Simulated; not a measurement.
Debugging a convergence test of the k-point mesh of Li2MnN2, space group P-3m1 (the DFT code, driven from Python).

The script, `li2mnn2.py`:
```python
# -*- coding: utf-8 -*-
"""k-point test for Li2MnN2."""

import dft

system = (
    dft.Lattice.from_parameters(3.026311, 3.026311, 5.423215, alpha=90.0, beta=90.0, gamma=120.0)
    .atom("Li", [2 / 3, 1 / 3, 0.353737])
    .atom("Li", [1 / 3, 2 / 3, 0.646263])
    .atom("Mn", [0.0, 0.0, 0.0])
    .atom("N", [2 / 3, 1 / 3, 0.800681])
    .atom("N", [1 / 3, 2 / 3, 0.199319])
    .moments(Mn=4)
)

base = system.calculation()
base = base.functional(dft.Functional.PBE)
base = base.pseudopotentials("paw")
base = base.basis(-38 * dft.Ry)
base = base.occupations(dft.OccupationsMethod.FERMI_DIRAC)
base = base.spin("collinear")
base = base.hubbard("Mn", "d", u=6.9, j=0.9)
base = base.forces()
base = base.stress()

rows = []
for value in [0.9, 0.7, 0.55, 0.45, 0.35]:
    report = base.kpoints(spacing=value).run().report
    rows.append((value, report["free_energy_ev"] / len(report["lattice"]["sites"]), report["n_iterations"], sum(report["stress_gpa"][i][i] for i in range(3)) / 3, max(abs(f) for row in report["forces_ev_ang"] for f in row), report["magnetization_mub"], report["n_kpoints"]))

print("spacing (1/A)   F/atom (eV)    iterations       P (GPa)  max component (eV/A)  moment (muB)      k-points")
for row in rows:
    print(f"{str(row[0]):>12s}  {row[1]:12.5f}  {row[2]:12d}  {row[3]:12.3f}  {row[4]:20.4f}  {row[5]:12.3f}  {row[6]:12d}")

# differences from the last row
for row in rows[:-1]:
    shift = 1000 * (row[1] - rows[-1][1])
    print(f"{row[0]}: {shift:+.2f} meV/atom" + ("  (within 5 meV)" if abs(shift) < 5 else ""))
```

```console
$ python li2mnn2.py
Traceback (most recent call last):
  File "li2mnn2.py", line 28, in <module>
    report = base.kpoints(spacing=value).run().report
             ~~~~~~~~~~~~~~~~~~~~~~~~~~~~~~~^^
  ...
dft.RefusalError: invalid value for `basis.ecutwfc`: must be finite and > 0; got -517.016338673772 eV
```
(Library frames cut from the traceback.)

Find the fault and give the corrected script.

The fault: the cutoff is negative. The change:

```diff
--- before
+++ after
@@ -18,3 +18,3 @@
 base = base.pseudopotentials("paw")
-base = base.basis(-38 * dft.Ry)
+base = base.basis(38 * dft.Ry)
 base = base.occupations(dft.OccupationsMethod.FERMI_DIRAC)
```

After the fix:

```console
$ python li2mnn2.py
spacing (1/A)   F/atom (eV)    iterations       P (GPa)  max component (eV/A)  moment (muB)      k-points
         0.9   -1014.96702            23         7.578                0.6301         3.000             6
         0.7   -1014.97000            23         7.144                0.6089         3.000             8
        0.55   -1014.97189            23         6.952                0.5719         3.000            12
        0.45   -1014.97298            23         7.001                0.5695         3.000            17
        0.35   -1014.97331            23         6.984                0.5683         3.000            28
0.9: +6.28 meV/atom
0.7: +3.30 meV/atom  (within 5 meV)
0.55: +1.42 meV/atom  (within 5 meV)
0.45: +0.32 meV/atom  (within 5 meV)
```

Caveats:
- The magnetic order follows from the starting moments and needn't be the lowest.
- Pressure is positive in compression.
- At these settings the cell as given stands under about 7 GPa, so it isn't at this functional's equilibrium volume.
- The structure comes from a database of computed cells and needn't be a stable or known phase.
- Shifts are counted from the finest mesh, which is itself no proven limit.
- Run time: 36 s on 1 thread of Arm Neoverse V2, with other jobs on the host, peak memory 0.47 GiB.
